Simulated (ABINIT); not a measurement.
Crystal: ZrNbN2.

```
CELL_PARAMETERS angstrom
1.61160 0.93046 5.17270
-1.61160 0.93046 5.17270
0.00000 -1.86092 5.17270
ATOMIC_POSITIONS crystal
Nb 0.00000 0.00000 0.00000
Zr 0.50000 0.50000 0.50000
N 0.25078 0.25078 0.25078
N 0.74922 0.74922 0.74922
```

The cell comes from a database or a generator and needn't be the stable form of this composition.

| Quantity | Value |
| --- | --- |
| Program | ABINIT 10.8.3 (patched build) |
| Task | relaxation of cell and atoms |
| Functional | LDA |
| Potentials or basis | JTH PAW LDA v2.0 |
| Cutoff | 707 eV |
| k mesh | 8 × 8 × 8 |
| Occupations | fermi-dirac, width 0.05 eV |
| Spin | no spin polarisation |

At the start: pressure -17.9 GPa; volume 11.63 Å³/atom.

Problem. How do energy, volume and symmetry change on relaxing?

Solution. Over 9 steps the energy falls by 45.9 meV/atom and the volume is 10.90 Å³/atom (-6.4 %); space group R-3m (No. 166, to 0.05 Å).

The path:
```tsv
step	energy change (eV)	largest force (eV/Å)	pressure (GPa)	volume (Å³)
1	0.0000	0.1366	-17.86	46.54
2	-0.1749	0.0127	-3.22	44.04
3	-0.1816	0.0406	0.52	43.51
4	-0.1812	0.1493	0.51	43.51
5	-0.1823	0.0112	0.43	43.52
6	-0.1826	0.0153	0.35	43.53
7	-0.1835	0.0234	0.00	43.58
8	-0.1835	0.0158	-0.01	43.58
9	-0.1835	0.0002	-0.03	43.58
```

Final structure:
```
CELL_PARAMETERS angstrom
1.56821 0.90540 5.11601
-1.56821 0.90540 5.11601
0.00000 -1.81081 5.11601
ATOMIC_POSITIONS crystal
Nb 0.00000 0.00000 0.00000
Zr 0.50000 0.50000 0.50000
N 0.25183 0.25183 0.25183
N 0.74817 0.74817 0.74817
```

Time and hardware: the LDA cell relaxation behind this (4 atoms in its input) took 7.9 min of wall time on 4 MPI ranks of Arm Neoverse V2. Launch command: `mpirun --bind-to none -np 4 abinit run.abi > log 2>&1`. The host was shared with other jobs.
